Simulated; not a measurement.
# Si: a frozen normal mode

The task, for Si: trace the energy along mode 7.

Computed with an electronic-structure code (DFT r2SCAN, scalar-relativistic, plane waves, PAW, unless a step's input says otherwise).

2 further runs of the same task are left out: 2 set aside as unsound or not needed. Runs told in other sessions of the task aren't counted.

**1. The starting structure**

Symmetry: Fd-3m, No. 227, cubic system. The conventional cell has a = 5.444 Å, b = 5.444 Å, c = 5.444 Å, α = 90.00°, β = 90.00°, γ = 90.00°. Si (site symmetry -43m) has 4 Si at 2.36 Å in its first shell of neighbours.

Structure file:

```
Si
1.0
     0.00000   -2.72211   -2.72211
    -2.72211    0.00000   -2.72211
     2.72211    2.72211   -5.44421
Si
4
Direct
  0.75000 0.75000 0.75000
  0.25000 0.25000 0.25000
  0.37500 0.37500 0.87500
  0.87500 0.87500 0.37500
```

It is built from the cell relaxed beforehand with the same method (20.17 Å³/atom).

**2. The reference cell**

The cell is repeated 2 times, 4 atoms in all. Reference values: F = -2556.2667 eV; pressure 0.00 GPa; largest force 0.000 eV/Å; gap on the mesh 0.79 eV. It was computed beforehand with the settings of the runs below.

**3. Setting up a frozen normal mode**

Mode 7 of the phonon run on this cell, counted from the lowest, is frozen in: each atom moves by x times its row below, so x is the largest displacement.

```
atom      ux      uy      uz
 Si1   0.577   0.577  -0.577
 Si2  -0.577  -0.577   0.577
 Si3   0.577   0.577  -0.577
 Si4  -0.577  -0.577   0.577
```

**4. Point x = -0.200 Å**

input.yaml reads:

```yaml
crystal:
  lattice:
    - [0.0, -2.7221053414, -2.7221053414]
    - [-2.7221053414, 0.0, -2.7221053414]
    - [2.7221053414, 2.7221053414, -5.4442106828]
  atoms:
    - { symbol: Si, position: [0.7606049627, 0.7606049627, 0.7181854559] }
    - { symbol: Si, position: [0.2393950373, 0.2393950373, 0.2818145441] }
    - { symbol: Si, position: [0.3856049627, 0.3856049627, 0.8431854559] }
    - { symbol: Si, position: [0.8643950373, 0.8643950373, 0.4068145441] }
basis:
  ecutwfc: 500
kpoints:
  mp_grid: { grid: [12, 12, 8] }
hamiltonian:
  xc: r2scan
scf:
  occupations: { method: gaussian, width: 0.05 }
output:
  forces: true
  stress: true
  eigenvalues: true
  write_density: true
  write_potential: true
  elf: true
  volumetric_format: npy
```

The run is started by

```console
> dft run input.yaml --threads 2 --pin off --max-ram 5120MiB --backend cpu --events-out ev --progress --plain --runs-dir out
```

The program printed (excerpt; [...] marks lines left out):

```text
Warning: the atoms were moved onto the symmetric positions of the space group found under crystal.symmetry.tolerance 1.0e-5 (fractional; no operation is sought that the atoms, as they stand in a round, miss by more than twice it, and no atom is moved by as much as it), and the run uses [...]
Warning: crystal.symmetry: narrowed to the stabiliser of the k-point mesh — unitary ops 12 → 4; excluded 8 operations that carry a point of the 12×12×8 mesh (shift [0, 0, 0]) off the mesh (the run samples exactly the mesh kpoints.mp_grid names, as under crystal.symmetry.detect: false, and [...]
Warning: RAYON_NUM_THREADS=2 ignored (pool sized by the plan → 2); use --threads N
[...]
Pseudopotentials: kind: paw
Pseudopotential: Si, paw, valence charge 4, recommended cutoff 500 eV (meta_gga), Si.paw
Functional definition: r2SCAN
[...]
Crystal: 4 atoms, lattice volume = 80.682 Å³
Basis set: ecut = 500 eV, 1973 PW (Γ), exchange–correlation on 120×120×200 points (64 copies of the dense FFT grid, shifted against one another)
Bands: 12, of which v1, the nominal top of the filled ones, is band 8 counted from 1 (7 counted from 0)
Symmetry: 4 space group operations
k-points: 320 of 1152
[...]
SCF iter   1: F=—  HF=-2554.567605 eV  |F-HF|=—  |Δ(HF+E_count)|=         —  Δρ=4.00e-3  dr2=1.55e-2  dr2_τ=3.33e-2  ethr=1.77e-3  ⟨swp⟩=6.7  Hψ=29851  notcnv=0
[...]
SCF iter   7: F=-2554.595434 eV  HF=-2554.595434 eV  |F-HF|=3.26e-9  |Δ(HF+E_count)|=   9.35e-8  Δρ=3.00e-6  dr2=4.36e-9  dr2_τ=7.68e-11  ethr=6.25e-10  ⟨swp⟩=11.1  Hψ=33118  notcnv=0
[...]
SCF converged after 7 iterations
Free energy (F): -2554.595434 eV
[...]
E sigma→0 (E₀):  -2554.595434 eV
Fermi energy:    6.175390 eV
[...]
--- Forces (eV/Å), atoms counted from 1 ---
  atom   1  Si     4.53579786     4.53579786    -4.53581788
  atom   2  Si    -1.06974433    -1.06974433     1.06974883
  atom   3  Si     1.06974433     1.06974433    -1.06974883
  atom   4  Si    -4.53579786    -4.53579786     4.53581788
[...]
--- Stress (GPa, compression-positive) ---
        7.799823       7.443326      -7.443347
        7.443326       7.799823      -7.443347
       -7.443347      -7.443347       7.800006
  P = ⅓ Tr σ = 7.7999 GPa (77.999 kbar)
--- Band table (eV; the first three rows and the last of 320) ---
  k-point 0: bands = ["-6.8574", "-3.9542", "-1.1276", "4.4021", "4.4021", "5.7975", "5.9992", "5.9992", "8.0892", "8.7217", "8.7528", "8.7528"]
[...]
```

It took 21 s on 2 threads of Arm Neoverse V2, shared host; peak memory 0.79 GiB.

Axes a, b and c in the maps are those of this run's conventional cell (a, b, c = 3.850, 3.850, 18.859 Å).

Density in a lattice plane of the grid's cell (edges 3.85 and 18.86 Å, at 0.333 of the third edge), which holds Si.

Ten even steps from '0' (0.02 e/Å³) to '9' (0.91 e/Å³):
```
010000
353000
232000
111000
323424
101313
000232
101333
323414
111111
121000
363000
111000
000000
222222
212303
101595
212303
222333
000000
```
Columns run along the first of these edges and rows up along the second, over one cell in 6 and 20 even steps from the bottom left corner. Atoms in the plane (fractional): Si at (0.67, 0.09), Si at (0.67, 0.57), Si at (0.67, 0.72), Si at (0.67, 0.20).

ELF in the same plane.

Ten even steps from '0' (0.01) to '9' (0.95):
```
353000
898202
575001
343111
858827
636535
202898
525656
858727
333322
464000
898202
464000
232000
757747
757545
202898
646434
857747
242100
```
Columns run along the first of these edges and rows up along the second, over one cell in 6 and 20 even steps from the bottom left corner. Atoms in the plane (fractional): Si at (0.67, 0.09), Si at (0.67, 0.57), Si at (0.67, 0.72), Si at (0.67, 0.20).

Both are smooth fields of the valence electrons: close to the nuclei they are not physical.

The highest ELF values outside the cores: 0.96 on the Si–Si line, 1.0 Å from Si.

**5. x = 0.150 Å**

input.yaml reads:

```yaml
crystal:
  lattice:
    - [0.0, -2.7221053414, -2.7221053414]
    - [-2.7221053414, 0.0, -2.7221053414]
    - [2.7221053414, 2.7221053414, -5.4442106828]
  atoms:
    - { symbol: Si, position: [0.742046278, 0.742046278, 0.7738609081] }
    - { symbol: Si, position: [0.257953722, 0.257953722, 0.2261390919] }
    - { symbol: Si, position: [0.367046278, 0.367046278, 0.8988609081] }
    - { symbol: Si, position: [0.882953722, 0.882953722, 0.3511390919] }
basis:
  ecutwfc: 500
kpoints:
  mp_grid: { grid: [12, 12, 8] }
hamiltonian:
  xc: r2scan
scf:
  occupations: { method: gaussian, width: 0.05 }
output:
  forces: true
  stress: true
  eigenvalues: true
```

The run is started by

```console
> dft run input.yaml --threads 2 --pin off --max-ram 5120MiB --backend cpu --events-out ev --progress --plain --runs-dir out
```

The program printed (excerpt; [...] marks lines left out):

```text
[...]
SCF converged after 7 iterations
Free energy (F): -2555.391631 eV
[...]
E sigma→0 (E₀):  -2555.391631 eV
Fermi energy:    6.305598 eV
[...]
--- Forces (eV/Å), atoms counted from 1 ---
  atom   1  Si    -0.92822371    -0.92822371     0.92822675
  atom   2  Si     2.75394709     2.75394709    -2.75395050
  atom   3  Si    -2.75394709    -2.75394709     2.75395050
  atom   4  Si     0.92822371     0.92822371    -0.92822675
[...]
--- Stress (GPa, compression-positive) ---
        4.225433       4.026014      -4.026022
        4.026014       4.225433      -4.026022
       -4.026022      -4.026022       4.225476
  P = ⅓ Tr σ = 4.2254 GPa (42.254 kbar)
--- Band table (eV; the first three rows and the last of 320) ---
  k-point 0: bands = ["-6.6663", "-3.9628", "-1.1461", "4.5805", "4.5805", "5.9056", "6.0339", "6.0339", "8.0220", "8.7613", "8.7783", "8.7783"]
[...]
```

Run time: 19 s. Hardware: 2 threads of Arm Neoverse V2, shared host; peak memory 0.8 GiB.

**6. At x = -0.100 Å**

input.yaml reads:

```yaml
crystal:
  lattice:
    - [0.0, -2.7221053414, -2.7221053414]
    - [-2.7221053414, 0.0, -2.7221053414]
    - [2.7221053414, 2.7221053414, -5.4442106828]
  atoms:
    - { symbol: Si, position: [0.7553024814, 0.7553024814, 0.734092728] }
    - { symbol: Si, position: [0.2446975186, 0.2446975186, 0.265907272] }
    - { symbol: Si, position: [0.3803024814, 0.3803024814, 0.859092728] }
    - { symbol: Si, position: [0.8696975186, 0.8696975186, 0.390907272] }
basis:
  ecutwfc: 500
kpoints:
  mp_grid: { grid: [12, 12, 8] }
hamiltonian:
  xc: r2scan
scf:
  occupations: { method: gaussian, width: 0.05 }
output:
  forces: true
  stress: true
  eigenvalues: true
```

The run is started by

```console
> dft run input.yaml --threads 2 --pin off --max-ram 5120MiB --backend cpu --events-out ev --progress --plain --runs-dir out
```

The program printed (excerpt; [...] marks lines left out):

```text
Warning: crystal.symmetry: narrowed to the stabiliser of the k-point mesh — unitary ops 12 → 4; excluded 8 operations that carry a point of the 12×12×8 mesh (shift [0, 0, 0]) off the mesh (the run samples exactly the mesh kpoints.mp_grid names, as under crystal.symmetry.detect: false, and [...]
Warning: RAYON_NUM_THREADS=2 ignored (pool sized by the plan → 2); use --threads N
[...]
Pseudopotentials: kind: paw
Pseudopotential: Si, paw, valence charge 4, recommended cutoff 500 eV (meta_gga), Si.paw
Functional definition: r2SCAN
[...]
Crystal: 4 atoms, lattice volume = 80.682 Å³
Basis set: ecut = 500 eV, 1973 PW (Γ), exchange–correlation on 120×120×200 points (64 copies of the dense FFT grid, shifted against one another)
Bands: 12, of which v1, the nominal top of the filled ones, is band 8 counted from 1 (7 counted from 0)
Symmetry: 4 space group operations
k-points: 320 of 1152
[...]
SCF iter   1: F=—  HF=-2555.868183 eV  |F-HF|=—  |Δ(HF+E_count)|=         —  Δρ=3.36e-3  dr2=9.09e-3  dr2_τ=2.62e-2  ethr=1.77e-3  ⟨swp⟩=6.6  Hψ=29150  notcnv=0
[...]
SCF iter   6: F=-2555.897569 eV  HF=-2555.897568 eV  |F-HF|=4.55e-8  |Δ(HF+E_count)|=   8.10e-7  Δρ=1.29e-5  dr2=8.34e-8  dr2_τ=1.15e-9  ethr=6.25e-10  ⟨swp⟩=4.1  Hψ=22393  notcnv=0
[...]
SCF converged after 6 iterations
Free energy (F): -2555.897569 eV
[...]
E sigma→0 (E₀):  -2555.897569 eV
Fermi energy:    6.399521 eV
[...]
--- Forces (eV/Å), atoms counted from 1 ---
  atom   1  Si     1.49708948     1.49708948    -1.49708662
  atom   2  Si    -0.72379946    -0.72379946     0.72380219
  atom   3  Si     0.72379946     0.72379946    -0.72380219
  atom   4  Si    -1.49708948    -1.49708948     1.49708662
[...]
--- Stress (GPa, compression-positive) ---
        1.826896       1.737804      -1.737805
        1.737804       1.826896      -1.737805
       -1.737805      -1.737805       1.826911
  P = ⅓ Tr σ = 1.8269 GPa (18.269 kbar)
--- Band table (eV; the first three rows and the last of 320) ---
  k-point 0: bands = ["-6.5243", "-3.9687", "-1.1566", "4.7069", "4.7069", "5.9953", "6.0577", "6.0577", "7.9679", "8.7909", "8.7983", "8.7983"]
[...]
```

Run time: 16 s. Hardware: 2 threads of Arm Neoverse V2, shared host; peak memory 0.79 GiB.

**7. At x = 0.050 Å**

input.yaml reads:

```yaml
crystal:
  lattice:
    - [0.0, -2.7221053414, -2.7221053414]
    - [-2.7221053414, 0.0, -2.7221053414]
    - [2.7221053414, 2.7221053414, -5.4442106828]
  atoms:
    - { symbol: Si, position: [0.7473487593, 0.7473487593, 0.757953636] }
    - { symbol: Si, position: [0.2526512407, 0.2526512407, 0.242046364] }
    - { symbol: Si, position: [0.3723487593, 0.3723487593, 0.882953636] }
    - { symbol: Si, position: [0.8776512407, 0.8776512407, 0.367046364] }
basis:
  ecutwfc: 500
kpoints:
  mp_grid: { grid: [12, 12, 8] }
hamiltonian:
  xc: r2scan
scf:
  occupations: { method: gaussian, width: 0.05 }
output:
  forces: true
  stress: true
  eigenvalues: true
```

The run is started by

```console
> dft run input.yaml --threads 2 --pin off --max-ram 5120MiB --backend cpu --events-out ev --progress --plain --runs-dir out
```

The program printed (excerpt; [...] marks lines left out):

```text
[...]
SCF converged after 6 iterations
Free energy (F): -2556.177291 eV
[...]
E sigma→0 (E₀):  -2556.177291 eV
Fermi energy:    6.454316 eV
[...]
--- Forces (eV/Å), atoms counted from 1 ---
  atom   1  Si    -0.42768644    -0.42768644     0.42769032
  atom   2  Si     0.61549870     0.61549870    -0.61549484
  atom   3  Si    -0.61549870    -0.61549870     0.61549484
  atom   4  Si     0.42768644     0.42768644    -0.42769032
[...]
--- Stress (GPa, compression-positive) ---
        0.449590       0.426451      -0.426447
        0.426451       0.449590      -0.426447
       -0.426447      -0.426447       0.449600
  P = ⅓ Tr σ = 0.4496 GPa (4.496 kbar)
--- Band table (eV; the first three rows and the last of 320) ---
  k-point 0: bands = ["-6.4367", "-3.9721", "-1.1619", "4.7823", "4.7823", "6.0550", "6.0715", "6.0715", "7.9323", "8.8092", "8.8110", "8.8110"]
[...]
```

Run time: 16 s. Hardware: 2 threads of Arm Neoverse V2, shared host; peak memory 0.79 GiB.

**8. x = 0.175 Å**

input.yaml reads:

```yaml
crystal:
  lattice:
    - [0.0, -2.7221053414, -2.7221053414]
    - [-2.7221053414, 0.0, -2.7221053414]
    - [2.7221053414, 2.7221053414, -5.4442106828]
  atoms:
    - { symbol: Si, position: [0.7407206576, 0.7407206576, 0.7778377261] }
    - { symbol: Si, position: [0.2592793424, 0.2592793424, 0.2221622739] }
    - { symbol: Si, position: [0.3657206576, 0.3657206576, 0.9028377261] }
    - { symbol: Si, position: [0.8842793424, 0.8842793424, 0.3471622739] }
basis:
  ecutwfc: 500
kpoints:
  mp_grid: { grid: [12, 12, 8] }
hamiltonian:
  xc: r2scan
scf:
  occupations: { method: gaussian, width: 0.05 }
output:
  forces: true
  stress: true
  eigenvalues: true
```

The run is started by

```console
> dft run input.yaml --threads 2 --pin off --max-ram 5120MiB --backend cpu --events-out ev --progress --plain --runs-dir out
```

The program printed (excerpt; [...] marks lines left out):

```text
[...]
SCF converged after 7 iterations
Free energy (F): -2555.035075 eV
[...]
E sigma→0 (E₀):  -2555.035075 eV
Fermi energy:    6.242197 eV
[...]
--- Forces (eV/Å), atoms counted from 1 ---
  atom   1  Si    -1.00537847    -1.00537847     1.00538080
  atom   2  Si     3.56795371     3.56795371    -3.56796251
  atom   3  Si    -3.56795371    -3.56795371     3.56796251
  atom   4  Si     1.00537847     1.00537847    -1.00538080
[...]
--- Stress (GPa, compression-positive) ---
        5.853733       5.581664      -5.581679
        5.581664       5.853733      -5.581679
       -5.581679      -5.581679       5.853823
  P = ⅓ Tr σ = 5.8538 GPa (58.538 kbar)
--- Band table (eV; the first three rows and the last of 320) ---
  k-point 0: bands = ["-6.7562", "-3.9589", "-1.1381", "4.4979", "4.4979", "5.8530", "6.0180", "6.0180", "8.0543", "8.7426", "8.7661", "8.7661"]
[...]
```

Run time: 17 s. Hardware: 2 threads of Arm Neoverse V2, shared host; peak memory 0.8 GiB.

**9. x = 0.125 Å**

input.yaml reads:

```yaml
crystal:
  lattice:
    - [0.0, -2.7221053414, -2.7221053414]
    - [-2.7221053414, 0.0, -2.7221053414]
    - [2.7221053414, 2.7221053414, -5.4442106828]
  atoms:
    - { symbol: Si, position: [0.7433718983, 0.7433718983, 0.7698840901] }
    - { symbol: Si, position: [0.2566281017, 0.2566281017, 0.2301159099] }
    - { symbol: Si, position: [0.3683718983, 0.3683718983, 0.8948840901] }
    - { symbol: Si, position: [0.8816281017, 0.8816281017, 0.3551159099] }
basis:
  ecutwfc: 500
kpoints:
  mp_grid: { grid: [12, 12, 8] }
hamiltonian:
  xc: r2scan
scf:
  occupations: { method: gaussian, width: 0.05 }
output:
  forces: true
  stress: true
  eigenvalues: true
```

The run is started by

```console
> dft run input.yaml --threads 2 --pin off --max-ram 5120MiB --backend cpu --events-out ev --progress --plain --runs-dir out
```

The program printed (excerpt; [...] marks lines left out):

```text
Warning: crystal.symmetry: narrowed to the stabiliser of the k-point mesh — unitary ops 12 → 4; excluded 8 operations that carry a point of the 12×12×8 mesh (shift [0, 0, 0]) off the mesh (the run samples exactly the mesh kpoints.mp_grid names, as under crystal.symmetry.detect: false, and [...]
Warning: RAYON_NUM_THREADS=2 ignored (pool sized by the plan → 2); use --threads N
[...]
Pseudopotentials: kind: paw
Pseudopotential: Si, paw, valence charge 4, recommended cutoff 500 eV (meta_gga), Si.paw
Functional definition: r2SCAN
[...]
Crystal: 4 atoms, lattice volume = 80.682 Å³
Basis set: ecut = 500 eV, 1973 PW (Γ), exchange–correlation on 120×120×200 points (64 copies of the dense FFT grid, shifted against one another)
Bands: 12, of which v1, the nominal top of the filled ones, is band 8 counted from 1 (7 counted from 0)
Symmetry: 4 space group operations
k-points: 320 of 1152
[...]
SCF iter   1: F=—  HF=-2555.647092 eV  |F-HF|=—  |Δ(HF+E_count)|=         —  Δρ=3.48e-3  dr2=1.06e-2  dr2_τ=2.74e-2  ethr=1.77e-3  ⟨swp⟩=6.6  Hψ=29278  notcnv=0
[...]
SCF iter   6: F=-2555.676157 eV  HF=-2555.676157 eV  |F-HF|=3.40e-8  |Δ(HF+E_count)|=   7.46e-7  Δρ=1.17e-5  dr2=7.16e-8  dr2_τ=9.46e-10  ethr=6.25e-10  ⟨swp⟩=4.1  Hψ=22383  notcnv=0
[...]
SCF converged after 6 iterations
Free energy (F): -2555.676157 eV
[...]
E sigma→0 (E₀):  -2555.676157 eV
Fermi energy:    6.359571 eV
[...]
--- Forces (eV/Å), atoms counted from 1 ---
  atom   1  Si    -0.83546042    -0.83546042     0.83546288
  atom   2  Si     2.07031523     2.07031523    -2.07031461
  atom   3  Si    -2.07031523    -2.07031523     2.07031461
  atom   4  Si     0.83546042     0.83546042    -0.83546288
[...]
--- Stress (GPa, compression-positive) ---
        2.890239       2.751618      -2.751623
        2.751618       2.890239      -2.751623
       -2.751623      -2.751623       2.890260
  P = ⅓ Tr σ = 2.8902 GPa (28.902 kbar)
--- Band table (eV; the first three rows and the last of 320) ---
  k-point 0: bands = ["-6.5888", "-3.9661", "-1.1522", "4.6501", "4.6501", "5.9535", "6.0471", "6.0471", "7.9930", "8.7774", "8.7891", "8.7891"]
[...]
```

Run time: 16 s. Hardware: 2 threads of Arm Neoverse V2, shared host; peak memory 0.8 GiB.

(Part 1 of 2 ends here.)
